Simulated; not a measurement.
# C: symmetry broken, then relaxed, part 2 of 2

The task, for C: break the symmetry and see whether a relaxation comes back.

DFT PBE, scalar-relativistic, plane waves, PAW. Earlier steps stand in the parts before.

### Step 7. Relaxing from there

Contents of input.yaml:

```yaml
crystal:
  lattice:
    - [0.0, -1.785737532, -1.785737532]
    - [0.0, 1.785737532, -1.785737532]
    - [3.571475064, 0.0, 0.0]
  atoms:
    - { symbol: C, position: [0.4313792, 0.5061719118, -0.0118728892] }
    - { symbol: C, position: [0.0686208, -0.0061719118, 0.5118728892] }
    - { symbol: C, position: [-0.0623062216, 0.4076684106, 0.2326192422] }
    - { symbol: C, position: [0.5623062216, 0.0923315894, 0.7673807578] }
basis:
  ecutwfc: 420
kpoints:
  mp_grid: { grid: [8, 8, 6] }
hamiltonian:
  xc: pbe
scf:
  occupations: { method: gaussian, width: 0.05 }
output:
  forces: true
  stress: true
  eigenvalues: true
relax:
  adjacent_minimum: "off"
  f_tol: 0.01
  max_steps: 80
  cell: { stress_tol: 0.1 }
```

Started as:

```sh
$ dft run input.yaml --threads 1 --pin off --max-ram 2560MiB --backend cpu --events-out ev --progress --plain --runs-dir out
```

What it wrote:

```text
Warning: RAYON_NUM_THREADS=1 ignored (pool sized by the plan → 1); use --threads N
Engine: dft, x86_64-unknown-linux-gnu
Pseudopotentials: kind: paw
Pseudopotential: C, paw, valence charge 4, recommended cutoff 420 eV (normal), C.paw
Functional definition: PBE
  parameter kappa = 0.804
  parameter beta = 0.06672455060314922
  exchange = pbe_x(kappa = kappa, mu = beta*pi^2/3)
  correlation = pbe_c(beta = beta)
Crystal: 4 atoms, lattice volume = 22.778 Å³
Basis set: ecut = 420 eV, 451 PW (Γ), exchange–correlation on 36×36×48 points (8 copies of the dense FFT grid, shifted against one another)
Bands: 12, of which v1, the nominal top of the filled ones, is band 8 counted from 1 (7 counted from 0)
Symmetry: 1 space group operations
Space group: P1 (ITA 1), of the structure as read, at distance tolerance 2.8e-5 Å
k-points: 196 of 384 (time reversal used)
Non-local potential: C, projectors of the file, l = 0: 2, l = 1: 2, l = 2: 1
PAW form: soft (Blöchl's): semilocal exchange-correlation on the pseudo side does not see the compensation charge
PAW one-centre angular grid: C, 110 points (default); XC on 64 Gauss nodes
Initial density: superposition of atomic densities (neutral atoms: chi_scale 0, normalization atom), corrected by the library's trained network
Initial wavefunctions: pseudopotential atomic-orbital guess
Functional: x = pbe(κ = 0.804, μ = 0.2195149727645171), c = pbe(β = 0.06672455060314922)
SCF iter   1: F=—  HF=-999.668478 eV  |F-HF|=—  |Δ(HF+E_count)|=         —  Δρ=6.78e-3  dr2=4.75e-3  ethr=1.77e-3  ⟨swp⟩=5.8  Hψ=13637  notcnv=0
preconditioner: auto → none  [insulator: Δε(μ)=1.758 eV  Ē_g=15.681 eV  σ=0.050 eV  W_gap=1.00  n_scr=6 (ndim 8)  ℏωp=31.1 eV  f_vac=0.000  D(μ)=0.00/eV (n_scr^D=0)  ε∞_Penn≈4.9]
SCF iter   2: F=—  HF=-999.668969 eV  |F-HF|=—  |Δ(HF+E_count)|=   4.91e-4  Δρ=3.11e-3  dr2=6.82e-4  ethr=2.97e-5  ⟨swp⟩=1.6  Hψ=4322  notcnv=0
SCF iter   3: F=—  HF=-999.669496 eV  |F-HF|=—  |Δ(HF+E_count)|=   5.28e-4  Δρ=4.73e-4  dr2=1.35e-5  ethr=4.26e-6  ⟨swp⟩=2.0  Hψ=3919  notcnv=0
SCF iter   4: F=—  HF=-999.669505 eV  |F-HF|=—  |Δ(HF+E_count)|=   9.05e-6  Δρ=6.16e-5  dr2=2.65e-7  ethr=8.46e-8  ⟨swp⟩=2.7  Hψ=4028  notcnv=0
iter 5 did not close the SCF: its close was put off for the readings that it lacked (scf_convergence_deferred on its scf_iter line)
SCF iter   5: F=-999.669506 eV  HF=-999.669506 eV  |F-HF|=4.65e-9  |Δ(HF+E_count)|=   4.31e-7  Δρ=8.13e-6  dr2=7.53e-9  ethr=1.66e-9  ⟨swp⟩=2.1  Hψ=3855  notcnv=0
SCF iter   6: F=-999.669506 eV  HF=-999.669506 eV  |F-HF|=2.75e-10  |Δ(HF+E_count)|=   6.16e-9  Δρ=1.80e-6  dr2=3.73e-10  ethr=4.70e-11  ⟨swp⟩=1.8  Hψ=7541  notcnv=0
SCF 1 converged in 6 iterations: F = -999.669506 eV  dr2 = 3.73e-10
relax step   1: F+E_penalty+E_count = -999.66950582 eV  Δ(F+E_penalty+E_count) = +0.000e0 eV  max|allowed force component| = 8.538e0 eV/Å  Δτ_max = 0.0000 Å  P = +18.750 GPa  Ω = 22.778 Å³  (6 SCF iters, dr2 threshold 1.00e-7 eV, accepted)
Crystal: 4 atoms, lattice volume = 23.951 Å³
Basis set: ecut = 420 eV, 475 PW (Γ), exchange–correlation on 36×36×48 points (8 copies of the dense FFT grid, shifted against one another)
Initial density: handed on by an earlier stage of this run
Initial wavefunctions: those handed on with the density
iter 1 solved again at ethr=1.83e-3 eV; its pass at ethr=3.10e-3 eV (dr2=2.93e-1 eV) is discarded
SCF iter   1: F=—  HF=-1002.480397 eV  |F-HF|=—  |Δ(HF+E_count)|=         —  Δρ=5.25e-2  dr2=2.94e-1  ethr=1.83e-3  ⟨swp⟩=1.0  Hψ=21292  notcnv=0
preconditioner: auto → none  [insulator: Δε(μ)=1.986 eV  Ē_g=16.183 eV  σ=0.050 eV  W_gap=1.00  n_scr=6 (ndim 8)  ℏωp=30.4 eV  f_vac=0.000  D(μ)=0.00/eV (n_scr^D=0)  ε∞_Penn≈4.5]
SCF iter   2: F=—  HF=-1002.426051 eV  |F-HF|=—  |Δ(HF+E_count)|=   5.43e-2  Δρ=2.32e-2  dr2=4.53e-2  ethr=1.83e-3  ⟨swp⟩=2.5  Hψ=4318  notcnv=0
SCF iter   3: F=—  HF=-1002.427038 eV  |F-HF|=—  |Δ(HF+E_count)|=   9.87e-4  Δρ=8.97e-3  dr2=9.59e-3  ethr=2.83e-4  ⟨swp⟩=2.4  Hψ=4594  notcnv=0
SCF iter   4: F=—  HF=-1002.426293 eV  |F-HF|=—  |Δ(HF+E_count)|=   7.45e-4  Δρ=1.80e-3  dr2=2.75e-4  ethr=5.99e-5  ⟨swp⟩=2.2  Hψ=4282  notcnv=0
SCF iter   5: F=—  HF=-1002.426424 eV  |F-HF|=—  |Δ(HF+E_count)|=   1.31e-4  Δρ=4.37e-4  dr2=3.85e-5  ethr=1.72e-6  ⟨swp⟩=2.4  Hψ=3885  notcnv=0
SCF iter   6: F=—  HF=-1002.426417 eV  |F-HF|=—  |Δ(HF+E_count)|=   6.96e-6  Δρ=1.34e-4  dr2=2.21e-6  ethr=2.41e-7  ⟨swp⟩=2.2  Hψ=3627  notcnv=0
SCF iter   7: F=-1002.426418 eV  HF=-1002.426418 eV  |F-HF|=1.14e-8  |Δ(HF+E_count)|=   2.35e-7  Δρ=3.04e-5  dr2=8.63e-8  ethr=2.50e-9  ⟨swp⟩=5.9  Hψ=11802  notcnv=0
SCF 2 converged in 7 iterations: F = -1002.426418 eV  dr2 = 8.63e-8
relax step   2: F+E_penalty+E_count = -1002.42641759 eV  Δ(F+E_penalty+E_count) = -2.757e0 eV  max|allowed force component| = 4.025e0 eV/Å  Δτ_max = 0.1865 Å  P = -13.014 GPa  Ω = 23.951 Å³  energy of the carried Pulay correction = -6.909e-3 eV  (7 SCF iters, dr2 threshold 4.00e-7 eV, accepted)
Crystal: 4 atoms, lattice volume = 22.285 Å³
Basis set: ecut = 420 eV, 433 PW (Γ), exchange–correlation on 36×36×48 points (8 copies of the dense FFT grid, shifted against one another)
iter 1 solved again at ethr=9.98e-4 eV; its pass at ethr=3.10e-3 eV (dr2=1.60e-1 eV) is discarded
SCF iter   1: F=—  HF=-1003.230272 eV  |F-HF|=—  |Δ(HF+E_count)|=         —  Δρ=3.28e-2  dr2=1.62e-1  ethr=9.98e-4  ⟨swp⟩=1.0  Hψ=20835  notcnv=0
preconditioner: auto → none  [insulator: Δε(μ)=3.977 eV  Ē_g=17.333 eV  σ=0.050 eV  W_gap=1.00  n_scr=6 (ndim 8)  ℏωp=31.5 eV  f_vac=0.000  D(μ)=0.00/eV (n_scr^D=0)  ε∞_Penn≈4.3]
SCF iter   2: F=—  HF=-1003.177590 eV  |F-HF|=—  |Δ(HF+E_count)|=   5.27e-2  Δρ=1.18e-2  dr2=1.64e-2  ethr=9.98e-4  ⟨swp⟩=2.9  Hψ=4511  notcnv=0
SCF iter   3: F=—  HF=-1003.175213 eV  |F-HF|=—  |Δ(HF+E_count)|=   2.38e-3  Δρ=2.87e-3  dr2=1.24e-3  ethr=1.02e-4  ⟨swp⟩=2.7  Hψ=4658  notcnv=0
SCF iter   4: F=—  HF=-1003.175109 eV  |F-HF|=—  |Δ(HF+E_count)|=   1.04e-4  Δρ=1.07e-3  dr2=1.38e-4  ethr=7.74e-6  ⟨swp⟩=2.2  Hψ=3612  notcnv=0
SCF iter   5: F=—  HF=-1003.175176 eV  |F-HF|=—  |Δ(HF+E_count)|=   6.70e-5  Δρ=2.97e-4  dr2=6.82e-6  ethr=8.60e-7  ⟨swp⟩=2.4  Hψ=3409  notcnv=0
SCF iter   6: F=—  HF=-1003.175181 eV  |F-HF|=—  |Δ(HF+E_count)|=   4.46e-6  Δρ=8.51e-5  dr2=1.24e-6  ethr=4.26e-8  ⟨swp⟩=2.1  Hψ=3817  notcnv=0
SCF iter   7: F=-1003.175180 eV  HF=-1003.175180 eV  |F-HF|=1.07e-8  |Δ(HF+E_count)|=   2.06e-7  Δρ=1.23e-5  dr2=1.18e-8  ethr=2.50e-9  ⟨swp⟩=5.5  Hψ=11334  notcnv=0
SCF 3 converged in 7 iterations: F = -1003.175180 eV  dr2 = 1.18e-8
relax step   3: F+E_penalty+E_count = -1003.17518035 eV  Δ(F+E_penalty+E_count) = -7.488e-1 eV  max|allowed force component| = 1.209e0 eV/Å  Δτ_max = 0.0864 Å  P = +10.488 GPa  Ω = 22.285 Å³  energy of the carried Pulay correction = +3.009e-3 eV  (7 SCF iters, dr2 threshold 4.00e-7 eV, accepted)
Crystal: 4 atoms, lattice volume = 22.740 Å³
iter 1 solved again at ethr=1.07e-4 eV; its pass at ethr=3.10e-3 eV (dr2=1.71e-2 eV) is discarded
SCF iter   1: F=—  HF=-1003.236610 eV  |F-HF|=—  |Δ(HF+E_count)|=         —  Δρ=1.03e-2  dr2=1.69e-2  ethr=1.07e-4  ⟨swp⟩=1.0  Hψ=18861  notcnv=0
preconditioner: auto → none  [insulator: Δε(μ)=4.099 eV  Ē_g=17.122 eV  σ=0.050 eV  W_gap=1.00  n_scr=6 (ndim 8)  ℏωp=31.1 eV  f_vac=0.000  D(μ)=0.00/eV (n_scr^D=0)  ε∞_Penn≈4.3]
SCF iter   2: F=—  HF=-1003.231165 eV  |F-HF|=—  |Δ(HF+E_count)|=   5.45e-3  Δρ=3.71e-3  dr2=1.63e-3  ethr=1.06e-4  ⟨swp⟩=2.7  Hψ=4422  notcnv=0
SCF iter   3: F=—  HF=-1003.230991 eV  |F-HF|=—  |Δ(HF+E_count)|=   1.73e-4  Δρ=1.06e-3  dr2=2.01e-4  ethr=1.02e-5  ⟨swp⟩=2.6  Hψ=3766  notcnv=0
SCF iter   4: F=—  HF=-1003.231026 eV  |F-HF|=—  |Δ(HF+E_count)|=   3.47e-5  Δρ=3.79e-4  dr2=1.59e-5  ethr=1.26e-6  ⟨swp⟩=2.1  Hψ=3465  notcnv=0
SCF iter   5: F=—  HF=-1003.231030 eV  |F-HF|=—  |Δ(HF+E_count)|=   3.55e-6  Δρ=8.86e-5  dr2=5.80e-7  ethr=9.93e-8  ⟨swp⟩=2.6  Hψ=3700  notcnv=0
SCF iter   6: F=-1003.231030 eV  HF=-1003.231030 eV  |F-HF|=1.39e-8  |Δ(HF+E_count)|=   4.76e-7  Δρ=1.41e-5  dr2=3.07e-8  ethr=2.50e-9  ⟨swp⟩=5.2  Hψ=11187  notcnv=0
SCF 4 converged in 6 iterations: F = -1003.231030 eV  dr2 = 3.07e-8
relax step   4: F+E_penalty+E_count = -1003.23103021 eV  Δ(F+E_penalty+E_count) = -5.585e-2 eV  max|allowed force component| = 6.603e-2 eV/Å  Δτ_max = 0.0279 Å  P = +0.724 GPa  Ω = 22.740 Å³  energy of the carried Pulay correction = +2.299e-4 eV  (6 SCF iters, dr2 threshold 4.00e-7 eV, accepted)
Crystal: 4 atoms, lattice volume = 22.776 Å³
iter 1 solved again at ethr=3.48e-7 eV; its pass at ethr=3.10e-3 eV (dr2=5.57e-5 eV) is discarded
SCF iter   1: F=—  HF=-1003.231042 eV  |F-HF|=—  |Δ(HF+E_count)|=         —  Δρ=6.76e-4  dr2=5.36e-5  ethr=3.48e-7  ⟨swp⟩=2.1  Hψ=16021  notcnv=0
preconditioner: auto → none  [insulator: Δε(μ)=4.129 eV  Ē_g=17.107 eV  σ=0.050 eV  W_gap=1.00  n_scr=6 (ndim 8)  ℏωp=31.1 eV  f_vac=0.000  D(μ)=0.00/eV (n_scr^D=0)  ε∞_Penn≈4.3]
SCF iter   2: F=—  HF=-1003.231095 eV  |F-HF|=—  |Δ(HF+E_count)|=   5.29e-5  Δρ=2.92e-4  dr2=8.50e-6  ethr=3.35e-7  ⟨swp⟩=1.1  Hψ=2411  notcnv=0
SCF iter   3: F=-1003.231094 eV  HF=-1003.231094 eV  |F-HF|=1.02e-7  |Δ(HF+E_count)|=   8.14e-7  Δρ=3.89e-5  dr2=2.24e-7  ethr=2.50e-9  ⟨swp⟩=3.2  Hψ=9868  notcnv=0
SCF 5 converged in 3 iterations: F = -1003.231094 eV  dr2 = 2.24e-7
relax step   5: F+E_penalty+E_count = -1003.23109366 eV  Δ(F+E_penalty+E_count) = -6.345e-5 eV  max|allowed force component| = 4.320e-4 eV/Å  Δτ_max = 0.0020 Å  P = +0.012 GPa  Ω = 22.776 Å³  energy of the carried Pulay correction = +9.877e-6 eV  (3 SCF iters, dr2 threshold 4.00e-7 eV, accepted)
Initial wavefunctions: pseudopotential atomic-orbital guess (no wavefunctions were taken with the density)
iter 1 solved again at ethr=1.02e-8 eV; its pass at ethr=3.10e-3 eV (dr2=1.63e-6 eV) is discarded
SCF iter   1: F=—  HF=-1003.231030 eV  |F-HF|=—  |Δ(HF+E_count)|=         —  Δρ=3.89e-5  dr2=2.24e-7  ethr=1.02e-8  ⟨swp⟩=3.2  Hψ=20244  notcnv=0
preconditioner: auto → none  [insulator: Δε(μ)=4.131 eV  Ē_g=17.107 eV  σ=0.050 eV  W_gap=1.00  n_scr=6 (ndim 8)  ℏωp=31.1 eV  f_vac=0.000  D(μ)=0.00/eV (n_scr^D=0)  ε∞_Penn≈4.3]
SCF iter   2: F=—  HF=-1003.231094 eV  |F-HF|=—  |Δ(HF+E_count)|=   6.39e-5  Δρ=1.74e-5  dr2=3.53e-8  ethr=1.40e-9  ⟨swp⟩=2.2  Hψ=3641  notcnv=0
SCF iter   3: F=—  HF=-1003.231094 eV  |F-HF|=—  |Δ(HF+E_count)|=   1.00e-9  Δρ=9.61e-6  dr2=6.00e-9  ethr=2.21e-10  ⟨swp⟩=2.2  Hψ=3386  notcnv=0
SCF iter   4: F=—  HF=-1003.231094 eV  |F-HF|=—  |Δ(HF+E_count)|=   4.60e-9  Δρ=2.05e-6  dr2=3.65e-10  ethr=3.75e-11  ⟨swp⟩=2.1  Hψ=3887  notcnv=0
SCF iter   5: F=-1003.231094 eV  HF=-1003.231094 eV  |F-HF|=8.98e-12  |Δ(HF+E_count)|=  1.71e-10  Δρ=2.96e-7  dr2=7.38e-12  ethr=1.00e-12  ⟨swp⟩=4.0  Hψ=7780  notcnv=0
SCF 6 converged in 5 iterations: F = -1003.231094 eV  dr2 = 7.38e-12
relax step   6: F+E_penalty+E_count = -1003.23109375 eV  Δ(F+E_penalty+E_count) = -9.089e-8 eV  max|allowed force component| = 2.879e-4 eV/Å  Δτ_max = 0.0000 Å  P = +0.080 GPa  Ω = 22.776 Å³  stress off target by 8.72e-2 GPa  SCF on the basis re-selected at this cell (its energy is not comparable with the rows above)  (5 SCF iters)
basis re-selected at this cell: Δ(F+E_penalty+E_count) = -9.089e-8 eV, ΔP = +0.068 GPa vs the last step (what re-selecting the basis moved, of the pressure what is left beyond the Pulay correction that the steps carried, after the strain that the cell walked since its last selection, with what the two solves' SCF thresholds leave and, on support functions, any second-order correction that the steps lacked; it is no measure of the basis error at this ecutwfc). This SCF's stress stands 8.72e-2 GPa from its target on what of the cell is left free (relax.cell.stress_tol is 1.00e-1 GPa) and its largest allowed force component is 2.88e-4 eV/Å (relax.f_tol is 1.00e-2 eV/Å): within both
SCF converged after 5 iterations
Free energy (F): -1003.231094 eV
Harris-Foulkes:  -1003.231094 eV  (|F-HF|=8.98e-12)
Internal energy: -1003.231094 eV  (E = F + TS)
E sigma→0 (E₀):  -1003.231094 eV
Fermi energy:    15.312209 eV
--- Per-component energies (eV) ---
  E_band       = 68.673106
  E_kinetic    = 368.536404
  E_local      = -245.375876  (includes V_loc(G=0)·N_el)
  E_nonlocal   = 106.540424
  E_hartree    = 53.648251
  E_xc         = -194.722205
  E_vxc        = -241.729429  (∫ρ·V_xc dr)
  E_paw        = -396.841430  (= ΣΔE_a)
  E_vpaw       = -26.594970  (= ΣTr[D̂ρ^β])
  E_aug_tail   = 0.000036  (compensation charges beyond the density's cutoff)
  E_ewald      = -695.016698
  E_smearing   = -0.000000  (= −TS)
  E_closure    = 0.000000  (closes the sum)
  Σ components = -1003.231094   (vs F -1003.231094, Δ=0.00e0)
--- Forces (eV/Å), atoms counted from 1 ---
  atom   1  C      0.00015243    -0.00022705    -0.00013211
  atom   2  C      0.00011690     0.00028786    -0.00004472
  atom   3  C     -0.00016212     0.00003690    -0.00008112
  atom   4  C     -0.00010718    -0.00009773     0.00025795
  max |Σ_I F_I| component: 2.80e-8 eV/Å
--- Stress (GPa, compression-positive) ---
        0.080632      -0.006718       0.000218
       -0.006718       0.080198       0.000741
        0.000218       0.000741       0.079525
  P = ⅓ Tr σ = 0.0801 GPa (0.801 kbar)
--- Band table (eV; the first three rows and the last of 196) ---
  k-point 0: bands = ["-8.1804", "0.5066", "0.5066", "6.9626", "6.9627", "13.2461", "13.2462", "13.2468", "18.0041", "18.0042", "18.8289", "18.8295"]
  k-point 1: bands = ["-7.9248", "-2.0108", "3.2611", "7.2120", "7.2120", "12.3377", "12.3377", "12.6297", "17.4622", "18.6340", "19.1413", "19.9546"]
  k-point 2: bands = ["-7.1616", "-4.1716", "6.0759", "7.9494", "7.9494", "10.6828", "10.6829", "11.0041", "17.3967", "18.1690", "20.9757", "22.2456"]
  k-point 195: bands = ["1.2903", "1.2903", "1.2905", "1.2905", "4.9526", "4.9526", "4.9526", "4.9526", "23.8521", "23.8522", "23.8524", "23.8525"]
--- Relaxed structure (5 steps of the walk, 5 accepted, 1 SCFs on fresh bases) ---
  F+E_penalty+E_count = -1003.23109375 eV   max|allowed force component| = 2.879e-4 eV/Å   (the final SCF, on the basis selected at the relaxed cell)
  cell:  # Å, volume = 22.7762 Å³
    - [-1.04722385606701e-5, -1.785719969426064, -1.7857212613223188]
    - [1.1265988504958177e-5, 1.7857227762778167, -1.7857240681740716]
    - [3.5712808142563905, 2.1738227065628277e-5, -7.937499442880758e-7]
  atoms:
    - { symbol: C, position: [0.49999698337868187, 0.5000016993260824, -6.055555418250711e-7] }
    - { symbol: C, position: [2.325489326490929e-6, -2.872900322921889e-6, 0.4999995461976127] }
    - { symbol: C, position: [-1.196713317469511e-6, 0.49999816765951555, 0.25000065441931224] }
    - { symbol: C, position: [0.5000018878453091, 3.0059147248240325e-6, 0.750000404938617] }
```

Wall time 35 s (1 thread of Intel Xeon Platinum 8259CL at 2.50GHz (Skylake/Cascade Lake), shared host); peak memory 0.41 GiB.

The steps of the relaxation:

| step | E - E(step 1) (eV/cell) | largest force component (eV/Å) | pressure (GPa) | volume (Å³) |
| --- | --- | --- | --- | --- |
| 1 | 0.0000 | 8.5379 | 18.75 | 22.78 |
| 2 | -2.7569 | 4.0250 | -13.01 | 23.95 |
| 3 | -3.5057 | 1.2085 | 10.49 | 22.29 |
| 4 | -3.5615 | 0.0660 | 0.72 | 22.74 |
| 5 | -3.5616 | 0.0004 | 0.01 | 22.78 |
| 6 | -3.5616 | 0.0003 | 0.08 | 22.78 |

Step 1 is the start. Step 6 repeats the geometry before it on a plane-wave basis chosen anew for that cell, so its energy need not be comparable with the rows above.

|  | before | after | change |
| --- | --- | --- | --- |
| a (Å) | 2.525 | 2.525 | 0.0 % |
| b (Å) | 2.525 | 2.525 | 0.0 % |
| c (Å) | 3.571 | 3.571 | 0.0 % |
| volume (Å³/atom) | 5.69 | 5.69 | 0.0 % |
| shortest distance (Å) | 1.350 | 1.546 | +14.5 % |
| space group (0.01 Å) | P1 | Fd-3m | changed |

### Step 8. The same system, input altered

Contents of input.yaml:

```yaml
crystal:
  lattice:
    - [-1.04722e-05, -1.7857199694, -1.7857212613]
    - [1.1266e-05, 1.7857227763, -1.7857240682]
    - [3.5712808143, 2.17382e-05, -7.937e-07]
  atoms:
    - { symbol: C, position: [0.4999969834, 0.5000016993, -6.056e-07] }
    - { symbol: C, position: [2.3255e-06, -2.8729e-06, 0.4999995462] }
    - { symbol: C, position: [-1.1967e-06, 0.4999981677, 0.2500006544] }
    - { symbol: C, position: [0.5000018878, 3.0059e-06, 0.7500004049] }
basis:
  ecutwfc: "50 eV"
kpoints:
  mp_grid: { grid: [8, 8, 6] }
hamiltonian:
  xc: pbe
scf:
  occupations: { method: gaussian, width: 0.05 }
  max_iter: 100
output:
  forces: true
  eigenvalues: true
  stress: true
```

Started as:

```sh
$ dft run input.yaml --threads 1 --pin off --max-ram 2560MiB --backend cpu --events-out ev --progress --plain --runs-dir out
```

What it wrote, shortened:

```text
Warning: the atoms were moved onto the symmetric positions of the space group found under crystal.symmetry.tolerance 1.0e-5 (fractional; no operation is sought that the atoms, as they stand in a round, miss by more than twice it, and no atom is moved by as much as it), and the run uses [...]
Warning: 24 symmetry operations that the atoms keep within the bar at which the run's group was sought (crystal.symmetry.tolerance 1.0e-5, or twice it) were not taken beside the 8 unitary ones that the detection took (of a slab, those that keep its plane). If the more symmetric cell is [...]
Warning: basis.ecutwfc = 50 eV is below the records' recommended 420 eV, and the density's cutoff is lower with it unless basis.ecutrho_ratio is high enough to keep the records' density cutoff: compare with a run at a higher cutoff
Warning: RAYON_NUM_THREADS=1 ignored (pool sized by the plan → 1); use --threads N
[...]
[... 3 set-up lines as earlier in the session ...]
[...]
Crystal: 4 atoms, lattice volume = 22.776 Å³
Basis set: ecut = 50 eV, 21 PW (Γ), exchange–correlation on 16×16×18 points (8 copies of the dense FFT grid, shifted against one another)
[...]
Space group: C2/c (ITA 15), of the structure as read, at distance tolerance 1.4e-5 Å
k-points: 114 of 384
[...]
SCF iter   1: F=—  HF=-940.053667 eV  |F-HF|=—  |Δ(HF+E_count)|=         —  Δρ=3.39e-1  dr2=1.96e1  ethr=1.77e-3  ⟨swp⟩=1.0  Hψ=2052  notcnv=0
[...]
SCF iter   6: F=-929.562830 eV  HF=-929.562830 eV  |F-HF|=1.01e-9  |Δ(HF+E_count)|=   3.55e-8  Δρ=3.28e-6  dr2=2.36e-9  ethr=6.25e-10  ⟨swp⟩=2.9  Hψ=4082  notcnv=0
the search or the solves at the SCF's close seem to have found levels that the self-consistency loop had missed (the run counts 2). By its estimate they hold under 1e-12 electrons; where the run keeps them, the occupations were computed again with them
[...]
SCF converged after 6 iterations
Free energy (F): -929.562830 eV
[...]
E sigma→0 (E₀):  -929.562830 eV
Fermi energy:    19.812774 eV
[...]
--- Forces (eV/Å), atoms counted from 1 ---
  atom   1  C     -0.00000000    -0.00000000     0.00089542
  atom   2  C     -0.00000000    -0.00000000     0.00089542
  atom   3  C      0.00000000     0.00000000    -0.00089542
  atom   4  C      0.00000000     0.00000000    -0.00089542
[...]
--- Stress (GPa, compression-positive) ---
     -115.981666      -0.014438       0.000000
       -0.014438    -116.371903      -0.000000
        0.000000      -0.000000    -116.371959
  P = ⅓ Tr σ = -116.2418 GPa (-1162.418 kbar)
--- Band table (eV; the first three rows and the last of 114) ---
  k-point 0: bands = ["-10.1421", "0.5332", "0.5332", "13.5767", "13.5767", "15.8447", "15.8447", "15.8450", "21.1272", "21.1272", "22.4494", "25.2657"]
[...]
```

It took 0.6 s on 1 thread of Intel Xeon Platinum 8259CL at 2.50GHz (Skylake/Cascade Lake), shared host; peak memory 0.28 GiB.

### Step 9. Checking the result

The run converged and reported no error, with warnings (cutoff below recommended, near symmetry operations not taken, structure snapped to symmetry). It gives a pressure of -116 GPa, far from the sound run.

The suspect setting: basis.ecutwfc is 50 eV. The basis cutoff is far too low: the plane waves can't represent the orbitals near the cores. The potentials' recommended cutoff is 420 eV.

To undo it: set basis.ecutwfc to 420.

| run | ending | energy change | pressure (GPa) | gap (eV) | force (eV/Å) | cycles | time |
| --- | --- | --- | --- | --- | --- | --- | --- |
| step 7 | converged | 0 | 0.1 | 4.13 | 0.00 | - | 35 s |
| altered | converged | +18.42 eV/atom | -116.2 | 1.80 | 0.00 | 6 | 0.6 s |

Changing the cutoff moves the energy by +18.42 eV/atom, and the pressure goes from 0.1 to -116.2 GPa and the gap on the mesh goes from 4.13 to 1.80 eV. The lower cutoff gives the higher energy: the smaller basis describes the state less well. The log warns that the cutoff is under what these potentials recommend, so the shift is basis error.

### Step 10. What came out

The summary covers parts 1 to 2. Changes of volume or cell count from the first structure of part 1.

| quantity | value |
| --- | --- |
| cost of the disturbance | 890.4 meV/atom |
| end of the relaxation, from the reference | -0.0 meV/atom |
| final space group | Fd-3m (tolerance 0.05 Å; reference Fd-3m) |
| volume change | -0.01 % |
| step 3, run with dispersion d3bj, eigensolver.kind davidson (against step 2) | -190.6 meV/atom; the pressure goes from 0.0 to -5.3 GPa |
| step 6, run with xc r2scan (against step 5) | converged; the pressure goes from 18.8 to 15.7 GPa; the gap on the mesh goes from 1.77 to 1.90 eV |
| step 8, run with ecutwfc 50 eV (against step 7) | converged, 6 SCF cycles; not a sound result |

What this shows: It comes back to the reference (within 1.5 meV/atom), so the structure resists this disturbance. A measured lattice constant a of C is 3.567 Å (powder; quoted in “Characterization of the Materials Synthesized by High Pressure-High Temperature Treatment of a Polymer Derived t-BC2N Ceramic”, 2011, pmc:5448883); the calculated 3.571 Å misses it by +0.1 %. That is the cell relaxed with PBE. The calculation is for a static lattice.
